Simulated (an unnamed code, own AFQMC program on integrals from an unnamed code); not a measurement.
# The molybdenum atom (septet): quantum Monte Carlo beside coupled cluster, def2-TZVPP, part 2 of 2

unnamed code, Gaussian basis, and an in-house AFQMC program on its integrals; all values are calculated; def2-TZVPP, frozen cores.

## 9. CCSDT(Q) on UHF

The input, in.yaml:

```yaml
crystal:
  periodic: [false, false, false]
  atoms:
    - {symbol: Mo, position_ang: [0.000000, 0.000000, 0.000000]}
basis:
  gaussian: {orbitals: def2-TZVPP}
magnetization: {spin_polarized: true, initial_magnetization: 6}
correlation: {method: ccsdt_q, electrons: outside_noble_gas}
```

Run with:

```sh
> dft run in.yaml --threads 1 --pin off --events-out ev --progress --plain --max-ram 24576MiB --backend cuda --devices 0, --max-vram 18GiB
```

Log, shortened:

```text
Functional definition: HF
  name "HF"
  cite "Fock, Z. Phys. 61, 126 (1930) doi:10.1007/BF01340294"
  parent pbe
[...]
584 factors; integrals over basis functions are off by at most 1.1e-7 eV
[...]
mean field -1838.58129591 eV, -67.5666163895 hartree, gradient 9.0e-6 eV, S^2 12.002774; 1 other end points of the search recorded, 0 dependent functions left out
determinant -1838.58129591 eV, -67.5666163895 hartree, with singles and doubles -1840.91745027 eV, -67.6524684786 hartree
determinant -1835.70206883 eV, -67.4608067460 hartree, with singles and doubles -1837.60584374 eV, -67.5307691835 hartree
4 core orbitals not correlated: weight in the atoms' cores, before any rotation towards them, 1.000 or more for the frozen orbitals, at most 0.000 for the correlated occupied ones
reference -1838.58129591 eV, -67.5666163895 hartree; 6, 0 occupied and 46, 52 virtual orbitals, 584 factors
second order -2.09942863 eV of doubles, -0.00000000 eV of singles
cycle   1  -2.28031097 eV  change   -1.8e-1 eV  update   3.4e-2
[...]
cycle  10  -2.37856424 eV  change    6.4e-7 eV  update   2.6e-7
perturbative correction -0.00093030 eV, -0.0000341878 hartree
Total energy: -1840.96079045 eV, -67.6540612010 hartree
```

Run time: 13 s. Hardware: 1 × NVIDIA H100 80GB HBM3 with 1 thread of AMD EPYC 7R13 (Zen 3), shared host; peak host memory 1.6 GiB.

From the report: ⟨S²⟩ of the determinant 12.003 (pure septet: 12.00); correlation -2.3795 eV; T1 0.010; largest double amplitude 0.03.

## 10. Phaseless AFQMC, CISD trial on UHF

It reads the integrals that the CCSD(T) run on this determinant wrote.

Run with:

```sh
> afqmc ham --method phaseless --trial cisd --walkers 4000 --populations 20 --least-time 60 --time-step 0.005 --steps-per-block 50 --equilibration-blocks 40 --max-blocks 4000 --target-error 9e-05 --factor-cut 1e-05 --start spin_pure --seed 8269 --release-times 0.24,0.5,1,1.5 --release-step 0.02 --release-every 3 --taylor-order 6
```

Log:

```text
orbitals 52  electrons 6 0  factors 376 of 376
reference energy -67.56661638 Eh
CCSD correlation -0.08503612 Eh in 7 cycles, weight of the determinant in the CISD state 0.9613
energy of the start -67.651650 Eh
 block  time / (1/Eh)  mean weight  energy / Eh
     1     0.250  1.0001  -67.651684
     2     0.500  1.0000  -67.652256
     3     0.750  0.9999  -67.652682
     4     1.000  0.9999  -67.653056
     5     1.250  0.9998  -67.653317
     6     1.500  1.0001  -67.653477
     7     1.750  1.0000  -67.653612
     8     2.000  1.0002  -67.653904
     9     2.250  1.0001  -67.653802
    10     2.500  1.0001  -67.653753
    11     2.750  1.0000  -67.653832
    13     3.250  0.9999  -67.653828
    15     3.750  1.0000  -67.653983
    17     4.250  0.9999  -67.653816
    19     4.750  0.9999  -67.653964
    21     5.250  0.9999  -67.653956
    23     5.750  0.9997  -67.653949
    25     6.250  0.9999  -67.653851
    27     6.750  1.0000  -67.653894
    29     7.250  0.9997  -67.653994
    31     7.750  1.0001  -67.653664
    33     8.250  1.0002  -67.653733
    35     8.750  0.9997  -67.653804
    37     9.250  0.9997  -67.653940
    39     9.750  1.0003  -67.653848
    41    10.250  1.0000  -67.653932
    43    10.750  1.0000  -67.653939
    45    11.250  0.9996  -67.653677
    47    11.750  0.9999  -67.653898
    49    12.250  1.0001  -67.653399
    51    12.750  1.0001  -67.653619
    53    13.250  1.0000  -67.653724
    55    13.750  1.0000  -67.653669
    57    14.250  0.9999  -67.653713
    59    14.750  1.0002  -67.653605
    61    15.250  0.9997  -67.653680
    63    15.750  0.9999  -67.653495
    65    16.250  1.0001  -67.653487
    67    16.750  0.9998  -67.653463
    69    17.250  1.0000  -67.653490
    71    17.750  1.0002  -67.653729
    73    18.250  0.9999  -67.653736
    75    18.750  0.9999  -67.653434
    77    19.250  1.0003  -67.653801
    79    19.750  1.0002  -67.653593
    81    20.250  1.0001  -67.653603
    83    20.750  0.9997  -67.653779
    85    21.250  1.0002  -67.653648
    87    21.750  1.0001  -67.653622
    89    22.250  0.9997  -67.653708
error from the spread of 20 populations
released: time / (1/Eh)  energy / Eh  error  mean overlap
  0.24  -67.653790  0.000032  0.9977
  0.50  -67.653837  0.000041  0.9973
  1.00  -67.653944  0.000024  0.9924
  1.50  -67.654075  0.000054  0.9903
energy -67.653679 +/- 0.000029 Eh
```

Energy -1840.9504 ± 0.0008 eV. Caveats: constraint bias not in the error.

## 11. Phaseless AFQMC, single-determinant trial on UHF

It reads the integrals that the CCSD(T) run on this determinant wrote.

Run with:

```sh
> afqmc ham --method phaseless --trial hf --walkers 4000 --populations 20 --least-time 40 --time-step 0.005 --steps-per-block 20 --equilibration-blocks 160 --max-blocks 4000 --target-error 0.00045 --factor-cut 1e-05 --start spin_pure --seed 1461 --taylor-order 6
```

Log:

```text
orbitals 52  electrons 6 0  factors 376 of 376
reference energy -67.56661638 Eh
CCSD correlation -0.08503612 Eh in 7 cycles, weight of the determinant in the CISD state 0.9613
energy of the start -67.566616 Eh
 block  time / (1/Eh)  mean weight  energy / Eh
     1     0.100  1.0005  -67.587421
     2     0.200  1.0003  -67.602644
     3     0.300  1.0005  -67.613632
     4     0.400  1.0004  -67.622048
     5     0.500  1.0005  -67.627224
     6     0.600  1.0004  -67.630776
     7     0.700  1.0001  -67.635153
     8     0.800  1.0002  -67.639941
     9     0.900  1.0002  -67.642095
    10     1.000  1.0001  -67.644108
    13     1.300  0.9999  -67.648232
    19     1.900  1.0002  -67.651440
    25     2.500  1.0001  -67.652243
    31     3.100  1.0000  -67.652770
    37     3.700  0.9998  -67.653033
    43     4.300  1.0001  -67.654879
    49     4.900  1.0001  -67.654033
    55     5.500  1.0003  -67.654667
    61     6.100  1.0001  -67.650989
    67     6.700  0.9996  -67.651340
    73     7.300  1.0003  -67.652281
    79     7.900  1.0001  -67.650813
    85     8.500  1.0000  -67.652622
    91     9.100  0.9999  -67.652799
    97     9.700  1.0002  -67.653156
   103    10.300  1.0000  -67.652659
   109    10.900  1.0001  -67.652859
   115    11.500  1.0001  -67.653473
   121    12.100  1.0001  -67.653168
   127    12.700  1.0001  -67.653259
   133    13.300  0.9999  -67.652184
   139    13.900  1.0002  -67.652125
   145    14.500  1.0001  -67.650690
   151    15.100  0.9999  -67.651811
   157    15.700  0.9998  -67.653703
   163    16.300  0.9997  -67.651741
   169    16.900  1.0002  -67.648951
   175    17.500  1.0000  -67.652058
   181    18.100  1.0000  -67.649982
   187    18.700  1.0001  -67.652261
   193    19.300  1.0000  -67.650249
   199    19.900  1.0002  -67.652464
   205    20.500  1.0001  -67.651492
   211    21.100  1.0004  -67.653071
   217    21.700  0.9997  -67.650254
   223    22.300  0.9998  -67.651187
   229    22.900  1.0001  -67.650295
   235    23.500  0.9999  -67.652686
   241    24.100  1.0000  -67.651296
   247    24.700  1.0000  -67.652363
error from the spread of 20 populations
energy -67.651480 +/- 0.000372 Eh
```

Energy -1840.8906 ± 0.0101 eV. Caveats: constraint bias not in the error.

## 12. Free-projection AFQMC, CISD trial on UHF

It reads the integrals that the CCSD(T) run on this determinant wrote.

Run with:

```sh
> afqmc ham --method free --trial cisd --walkers 4000 --time-step 0.03 --max-blocks 4000 --target-error 0.00018 --factor-cut 1e-05 --seed 5048 --times 0,0.3,0.6,1.2,1.8,2.4,3.6,4.8,6 --taylor-order 8
```

Log:

```text
orbitals 52  electrons 6 0  factors 376 of 376
reference energy -67.56661638 Eh
CCSD correlation -0.08503612 Eh in 7 cycles, weight of the determinant in the CISD state 0.9613
repeat  energy at the last time / Eh  error
    10  -67.654087  0.000034
    20  -67.654040  0.000024
    30  -67.654036  0.000024
time / (1/Eh)  energy / Eh  error  mean overlap
  0.00  -67.651656  0.000002  1.0403
  0.30  -67.653173  0.000006  1.0392
  0.60  -67.653617  0.000008  1.0401
  1.20  -67.653906  0.000011  1.0375
  1.80  -67.653971  0.000012  1.0368
  2.40  -67.654045  0.000014  1.0352
  3.60  -67.654051  0.000013  1.0339
  4.80  -67.654065  0.000025  1.0342
  6.00  -67.654043  0.000024  1.0367
energy -67.654043 +/- 0.000024 Eh
```

Energy -1840.9603 ± 0.0007 eV. Caveats: remainder of the start not in the error.

## 13. All levels side by side

On the UHF determinant, counted from CCSDT(Q) (a yardstick, not exact):

```
                                                              level  energy (eV)  from CCSDT(Q) (meV)  statistical error (meV)
                                                                 HF   -1838.5813              +2379.5                               
                                                                MP2   -1840.6807               +280.1                               
                                                               CCSD   -1840.8952                +65.5                               
                                                            CCSD(T)   -1840.9525                 +8.3                               
                                                           CCSDT(Q)   -1840.9608                  0.0                               
              Phaseless AFQMC, CISD trial, step 0.005, 4000 walkers   -1840.9504                +10.4                      0.8
Phaseless AFQMC, single-determinant trial, step 0.005, 4000 walkers   -1840.8906                +70.2                     10.1
         Free-projection AFQMC, CISD trial, step 0.03, 4000 walkers   -1840.9603                 +0.5                      0.7
```

The functionals' totals stand on their own zeros and serve differences with other points: PBE -1853.751 eV; r2SCAN -1854.542 eV; PBE0 -1853.213 eV; B3LYP -1853.729 eV; wB97M-V -1850.740 eV; B2PLYP -1848.285 eV.

## 14. Summary of results

This closing draws on all 2 parts.

```
                                                      quantity             value
                                  CCSD(T) on UHF from CCSDT(Q)          +8.3 meV
              Phaseless AFQMC, CISD trial on UHF from CCSDT(Q)   +10.4 ± 0.8 meV
Phaseless AFQMC, single-determinant trial on UHF from CCSDT(Q)  +70.2 ± 10.1 meV
        Free-projection AFQMC, CISD trial on UHF from CCSDT(Q)    +0.5 ± 0.7 meV
```

In words: On UHF the phaseless walk with the CISD trial lies +10.4 meV from CCSDT(Q), 13 times its error bar. A single-determinant trial moves the result by +59.9 meV. Free projection has no constraint; at the last time it gives +0.5 ± 0.7 meV, and from a start that isn't spin pure other spins can mix in. Error bars are statistical and leave out the constraint, the time step and what remains of the start. Mo carries a core potential, and spin-orbit coupling is left out.
